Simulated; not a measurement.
Geometry optimisation, DFT PBE-D3(BJ), scalar-relativistic, plane waves, PAW.

Input file:

```yaml
crystal:
  lattice:
    - [6.152, 0.0, 0.0]
    - [-3.076, 5.327788, 0.0]
    - [0.0, 0.0, 16.46748]
  atoms:
    - { symbol: Si, position: [0.1666667, 0.3333333, 0.0607257] }
    - { symbol: Si, position: [0.3333333, 0.1666667, 0.2139975] }
    - { symbol: C, position: [0.1666667, 0.3333333, 0.178745] }
    - { symbol: C, position: [0.3333333, 0.1666667, 0.3320168] }
    - { symbol: Si, position: [0.1666667, 0.8333333, 0.0607257] }
    - { symbol: Si, position: [0.3333333, 0.6666667, 0.2139975] }
    - { symbol: C, position: [0.1666667, 0.8333333, 0.178745] }
    - { symbol: C, position: [0.3333333, 0.6666667, 0.3320168] }
    - { symbol: Si, position: [0.6666667, 0.3333333, 0.0607257] }
    - { symbol: Si, position: [0.8333333, 0.1666667, 0.2139975] }
    - { symbol: C, position: [0.6666667, 0.3333333, 0.178745] }
    - { symbol: C, position: [0.8333333, 0.1666667, 0.3320168] }
    - { symbol: Si, position: [0.6666667, 0.8333333, 0.0607257] }
    - { symbol: Si, position: [0.8333333, 0.6666667, 0.2139975] }
    - { symbol: C, position: [0.6666667, 0.8333333, 0.178745] }
    - { symbol: C, position: [0.8333333, 0.6666667, 0.3320168] }
    - { symbol: Al, position: [0.5257728, 0.488315, 0.4024587] }
basis:
  ecutwfc: 420.0
kpoints:
  mp_grid: { grid: [4, 4, 1] }
hamiltonian:
  xc: pbe
  dispersion: d3bj
  pseudopotentials: { kind: paw, paw: { folder: soft_1 } }
scf:
  occupations: { method: fermi_dirac, width: 0.1 }
  lower_state_search: "off"
relax:
  f_tol: 0.03
  max_steps: 60
  adjacent_minimum: "off"
  constraints: [{ sites: [0, 4, 8, 12] }]
output:
  write_density: true
  write_potential: true
  elf: true
  volumetric_format: npy
```

Launched with:

```bash
$ dft run input.yaml --threads 2 --pin off --max-ram 5120MiB --backend cpu --events-out ev --progress --plain --runs-dir out
```

Task: Where does it end, and by what steps?

Result: The run converged. Limits of this set-up: coarse k mesh, thin slab, slab without dipole correction, odd electron count without spin. After 23 steps the energy has fallen by 9.959 eV; C4 moved furthest, 1.33 Å. Parted: C4–Al17 (2.08 → 3.07 Å). Joined: C4–C8 (3.08 → 1.37 Å), C4–C12 (3.08 → 1.46 Å), C12–C16 (3.08 → 1.39 Å).

| step | energy less start (eV) | largest force component (eV/Å) | accepted |
| --- | --- | --- | --- |
| 0 | 0.0000 | 3.381 | yes |
| 1 | -0.7979 | 2.380 | yes |
| 2 | -1.2341 | 0.620 | yes |
| 3 | -1.3637 | 0.411 | yes |
| 4 | -1.6106 | 0.972 | yes |
| 5 | -2.0085 | 1.577 | yes |
| 6 | -2.7053 | 2.505 | yes |
| 7 | -4.0166 | 4.300 | yes |
| 8 | -5.5102 | 1.753 | yes |
| 9 | -5.9832 | 6.461 | yes |
| 10 | -7.1836 | 2.695 | yes |
| 11 | -7.6750 | 0.519 | yes |
| 12 | -7.7384 | 0.644 | yes |
| 13 | -7.7749 | 0.586 | yes |
| 14 | -7.8983 | 1.102 | yes |
| 15 | -8.5135 | 2.108 | yes |
| 16 | -9.3394 | 1.891 | yes |
| 17 | -9.7800 | 2.878 | yes |
| 18 | -9.8874 | 1.434 | yes |
| 19 | -9.9441 | 0.230 | yes |
| 20 | -9.9111 | 0.358 | no |
| 21 | -9.9503 | 0.185 | yes |
| 22 | -9.9584 | 0.041 | yes |
| 23 | -9.9588 | 0.022 | yes |

```xyz
17
Lattice="6.1520 0.0000 0.0000 -3.0760 5.3278 0.0000 0.0000 0.0000 16.4675" Properties=species:S:1:pos:R:3
Si 0.000 1.776 1.000
Si 1.602 0.822 3.555
C 0.016 1.789 3.071
C 2.702 0.280 5.246
Si -1.538 4.440 1.000
Si -0.036 3.602 3.556
C -1.576 4.414 2.876
C -0.027 4.287 5.339
Si 3.076 1.776 1.000
Si 4.547 0.971 3.563
C 3.031 1.786 2.787
C 3.531 1.477 5.264
Si 1.538 4.440 1.000
Si 3.066 3.512 3.530
C 1.539 4.489 2.983
C 3.077 2.786 5.307
Al 1.379 3.242 6.103
```

The run took 3.9 min on 2 threads of Arm Neoverse V2, with other jobs on the host, peak memory 0.84 GiB.
